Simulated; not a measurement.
# SiGeNH (triplet): correlated methods under varied settings, part 2 of 2

Gaussian basis; the settings change from run to run. Earlier steps stand in the parts before.

### Step 7. BCCD(T) on ROHF/cc-pVDZ

Contents of in.yaml:

```yaml
crystal:
  periodic: [false, false, false]
  atoms:
    - {symbol: Ge, position_ang: [-0.000006, 0.261120, 2.312170]}
    - {symbol: Si, position_ang: [-0.000010, 0.377396, -1.032021]}
    - {symbol: N, position_ang: [0.000040, 0.221404, 0.601446]}
    - {symbol: H, position_ang: [-0.000024, -0.859920, -1.881595]}
basis:
  gaussian: {orbitals: cc-pVDZ}
magnetization: {spin_polarized: false, initial_magnetization: 2}
correlation: {method: bccd_t, electrons: outside_noble_gas}
accuracy: high
```

Launch:

```console
$ dft run in.yaml --threads 1 --pin off --events-out ev --progress --plain --max-ram 2393MiB
```

Log, shortened:

```text
Functional definition: HF
  name "HF"
  cite "Fock, Z. Phys. 61, 126 (1930) doi:10.1007/BF01340294"
  parent pbe
[...]
1307 factors; integrals over basis functions are off by at most 4.4e-9 eV
[...]
mean field -65830.37656563 eV, -2419.2217173549 hartree, gradient 2.8e-8 eV, S^2 2.000000; 9 other end points of the search recorded, 0 dependent functions left out
[...]
determinant -65830.37656563 eV, -2419.2217173549 hartree, with singles and doubles -65839.57561874 eV, -2419.5597763214 hartree
determinant -65829.39349079 eV, -2419.1855900211 hartree, with singles and doubles -65838.42549539 eV, -2419.5175100680 hartree
determinant -65827.98807002 eV, -2419.1339417602 hartree, with singles and doubles -65836.42296609 eV, -2419.4439184734 hartree
determinant -65827.42218258 eV, -2419.1131457805 hartree, with singles and doubles -65835.76366989 eV, -2419.4196897852 hartree
determinant -65827.00525131 eV, -2419.0978238390 hartree, with singles and doubles -65837.06071066 eV, -2419.4673551542 hartree
determinant -65826.95615150 eV, -2419.0960194540 hartree, with singles and doubles -65836.35574409 eV, -2419.4414481105 hartree
20 core orbitals not correlated: weight in the atoms' cores, before any rotation towards them, 0.997 or more for the frozen orbitals, at most 0.002 for the correlated occupied ones
reference -65830.37656563 eV, -2419.2217173549 hartree; 8, 6 occupied and 36, 38 virtual orbitals, 1307 factors
second order -8.57812629 eV of doubles, -0.05834391 eV of singles
cycle   1  -9.14244993 eV  change    5.7e-2 eV  update   4.2e-2
[...]
cycle  28  -9.18656477 eV  change   1.9e-10 eV  update   1.0e-9
perturbative correction -0.48806197 eV, -0.0179359466 hartree
Total energy: -65840.05119237 eV, -2419.5772533301 hartree
```

Wall time 32 s (1 thread of Arm Neoverse V1, shared host); peak memory 0.32 GiB.

From the report: correlation -9.6746 eV; largest double amplitude 0.08.

### Step 8. BCCD(T) on UHF/STO-3G

Edit in.yaml of step 7 so:

```diff
@@ -8,5 +8,4 @@
 basis:
-  gaussian: {orbitals: cc-pVDZ}
-magnetization: {spin_polarized: false, initial_magnetization: 2}
-correlation: {method: bccd_t, electrons: outside_noble_gas}
-accuracy: high
+  gaussian: {orbitals: STO-3G}
+magnetization: {spin_polarized: true, initial_magnetization: 2}
+correlation: {method: bccd_t, electrons: all}
```

Launched as before.

Log, shortened:

```text
Functional definition: HF
  name "HF"
  cite "Fock, Z. Phys. 61, 126 (1930) doi:10.1007/BF01340294"
  parent pbe
[...]
353 factors; integrals over basis functions are off by at most 2.4e-5 eV
[...]
mean field -65078.17793585 eV, -2391.5789275692 hartree, gradient 1.2e-6 eV, S^2 2.480571; 7 other end points of the search recorded, 0 dependent functions left out
determinant -65078.17793585 eV, -2391.5789275692 hartree, with singles and doubles -65082.43533370 eV, -2391.7353840544 hartree
determinant -65076.91505466 eV, -2391.5325175414 hartree, with singles and doubles -65081.44614241 eV, -2391.6990319450 hartree
determinant -65076.87972177 eV, -2391.5312190817 hartree, with singles and doubles -65082.22175689 eV, -2391.7275352515 hartree
determinant -65076.78130321 eV, -2391.5276022665 hartree, with singles and doubles -65080.56765918 eV, -2391.6667482817 hartree
determinant -65074.93766885 eV, -2391.4598499532 hartree, with singles and doubles -65077.90571548 eV, -2391.5689236552 hartree
determinant -65078.17793585 eV, -2391.5789275692 hartree, with singles and doubles -65082.46529162 eV, -2391.7364849877 hartree
determinant -65076.87972177 eV, -2391.5312190817 hartree, with singles and doubles -65082.27805342 eV, -2391.7296041108 hartree
reference -65078.17793585 eV, -2391.5789275692 hartree; 28, 26 occupied and 5, 7 virtual orbitals, 353 factors
second order -3.13319377 eV of doubles, -0.00000000 eV of singles
cycle   1  -4.17956975 eV  change    1.1e-1 eV  update   5.3e-2
[...]
cycle  14  -4.18307525 eV  change    4.1e-5 eV  update   2.1e-5
perturbative correction -0.29730326 eV, -0.0109256932 hartree
Total energy: -65082.65831436 eV, -2391.7435784423 hartree
```

Run time: 15 s. Hardware: 1 thread of Arm Neoverse V1, shared host.

From the report: ⟨S²⟩ of the determinant 2.481 (pure triplet: 2.00); correlation -4.4804 eV; largest double amplitude 0.14.

### Step 9. BCCD(T) on ROHF/STO-3G

Edit in.yaml of step 8 so:

```diff
@@ -8,4 +8,5 @@
 basis:
-  gaussian: {orbitals: STO-3G}
-magnetization: {spin_polarized: true, initial_magnetization: 2}
-correlation: {method: bccd_t, electrons: all}
+  gaussian: {orbitals: STO-3G, fitting: {mean_field: def2-universal-jkfit}}
+magnetization: {spin_polarized: false, initial_magnetization: 2}
+correlation: {method: bccd_t, electrons: outside_noble_gas}
+output: {forces: true}
```

Launched as before.

Log, shortened:

```text
Functional definition: HF
  name "HF"
  cite "Fock, Z. Phys. 61, 126 (1930) doi:10.1007/BF01340294"
  parent pbe
[...]
489 factors; integrals over basis functions are off by at most 1.6e-2 eV
[...]
mean field -65077.26912893 eV, -2391.5455295309 hartree, gradient 2.7e-6 eV, S^2 2.000000; 10 other end points of the search recorded, 0 dependent functions left out
[...]
determinant -65077.26912893 eV, -2391.5455295309 hartree, with singles and doubles -65082.24819366 eV, -2391.7285067846 hartree
determinant -65076.67587806 eV, -2391.5237279634 hartree, with singles and doubles -65080.45084963 eV, -2391.6624556100 hartree
determinant -65075.67197032 eV, -2391.4868350346 hartree, with singles and doubles -65078.85269708 eV, -2391.6037245869 hartree
determinant -65074.88542342 eV, -2391.4579299691 hartree, with singles and doubles -65077.75743754 eV, -2391.5634745414 hartree
[...]
20 core orbitals not correlated, not the lowest: weight in the atoms' cores, before any rotation towards them, 0.568 or more for the frozen orbitals, at most 0.392 for the correlated occupied ones
reference -65077.26912893 eV, -2391.5455295309 hartree; 8, 6 occupied and 5, 7 virtual orbitals, 489 factors
second order -4.59011338 eV of doubles, -0.07315149 eV of singles
cycle   1  -4.96912977 eV  change    9.9e-3 eV  update   6.6e-2
[...]
cycle  17  -4.96912410 eV  change    3.3e-7 eV  update   6.8e-7
perturbative correction -0.28245747 eV, -0.0103801206 hartree
[...]
Total energy: -65082.52071051 eV, -2391.7385215942 hartree
Atom 0 at    -0.000006     0.261120     2.312170 Å, force     0.000194    -0.118931    -5.083296 eV/Å
Atom 1 at    -0.000010     0.377396    -1.032021 Å, force    -0.000012    -0.038101    -1.983714 eV/Å
Atom 2 at     0.000040     0.221404     0.601446 Å, force    -0.000205    -0.246018     6.483763 eV/Å
Atom 3 at    -0.000024    -0.859920    -1.881595 Å, force     0.000022     0.403050     0.583248 eV/Å
Dipole moment:    -0.000008     0.130948    -0.365047 e Å
```

Run time: 9 s. Hardware: 1 thread of Arm Neoverse V1, shared host.

From the report: correlation -5.2516 eV; largest double amplitude 0.14.

### Step 10. MP2 on ROHF/cc-pVDZ

Edit in.yaml of step 9 so:

```diff
@@ -8,5 +8,5 @@
 basis:
-  gaussian: {orbitals: STO-3G, fitting: {mean_field: def2-universal-jkfit}}
+  gaussian: {orbitals: cc-pVDZ, point_charges: [{charge: -1.00, position_ang: [3.507, 0.987, -0.162]}]}
 magnetization: {spin_polarized: false, initial_magnetization: 2}
-correlation: {method: bccd_t, electrons: outside_noble_gas}
-output: {forces: true}
+correlation: {method: mp2, electrons: outside_noble_gas}
+scf: {lower_state_search: off}
```

Launched as before.

Log, shortened:

```text
Functional definition: HF
  name "HF"
  cite "Fock, Z. Phys. 61, 126 (1930) doi:10.1007/BF01340294"
  parent pbe
[...]
692 factors; integrals over basis functions are off by at most 1.3e-3 eV
[...]
mean field -65830.36376858 eV, -2419.2212470721 hartree, gradient 6.7e-6 eV, S^2 2.000000; 0 other end points of the search recorded, 0 dependent functions left out
20 core orbitals not correlated: weight in the atoms' cores, before any rotation towards them, 0.997 or more for the frozen orbitals, at most 0.002 for the correlated occupied ones
reference -65830.36376858 eV, -2419.2212470721 hartree; 8, 6 occupied and 36, 38 virtual orbitals, 692 factors
second order -8.67997255 eV of doubles, -0.07371308 eV of singles
Total energy: -65839.11745422 eV, -2419.5429390857 hartree
Checks for a lower state left out: stability, starts, cluster_reference, orbital_swaps, neighbouring_geometries, increment
```

It took 1.4 s on 1 thread of Arm Neoverse V1, shared host.

### Step 11. All runs side by side

Where basis and cores are those of an earlier RCCSDT(Q)/cc-pVDZ run (-65840.1305 eV), and the records show the same count of frozen orbitals and kind of state, the miss against it is given; a blank cell means that this couldn't be shown. † marks a result that the program doubts.

```tsv
level	correlated	functions	energy (eV)	from RCCSDT(Q) (meV)	time
NEVPT2(6,5)/STO-3G (lowest root of an average)	outside noble gas	33	-65080.8388		3.5 s
MRCISD+Q(4,3)/STO-3G (beside a point charge) †	outside noble gas	33	-65082.4264		2.1 s
BCCD(T) on UHF/cc-pVDZ	outside noble gas	64	-65840.0524	78.2	21 s
CASSCF(4,4)/STO-3G		33	-65078.6536		2.4 s
CCSD/6-31G (on PBE0 orbitals) †	valence	53	-65830.2553		6 s
BCCD(T) on ROHF/cc-pVDZ	outside noble gas	64	-65840.0512	79.3	32 s
BCCD(T) on UHF/STO-3G	all	33	-65082.6583		15 s
BCCD(T) on ROHF/STO-3G	outside noble gas	33	-65082.5207		9 s
MP2 on ROHF/cc-pVDZ (beside a point charge)	outside noble gas	64	-65839.1175		1.4 s
```

### Step 12. Summary of results

The summary covers parts 1 to 2.

| quantity | value |
| --- | --- |
| runs | 9 |
| quickest | MP2 on ROHF/cc-pVDZ (beside a point charge), 1.4 s |
| slowest | BCCD(T) on ROHF/cc-pVDZ, 32 s |

**Reading.** Total energies in different bases, with other cores or another treatment of relativity can't be set against each other. «valence» and «outside noble gas» are the program's key words; the logs give how many orbitals each freezes, and for Ga to Kr the 3d shell needn't follow the word's plain sense. BCCD(T) on ROHF/cc-pVDZ took 22 times as long as MP2 on ROHF/cc-pVDZ (beside a point charge); the jobs differ in more than the method. Among the correlated runs with a miss given, it spans +78 to +79 meV.
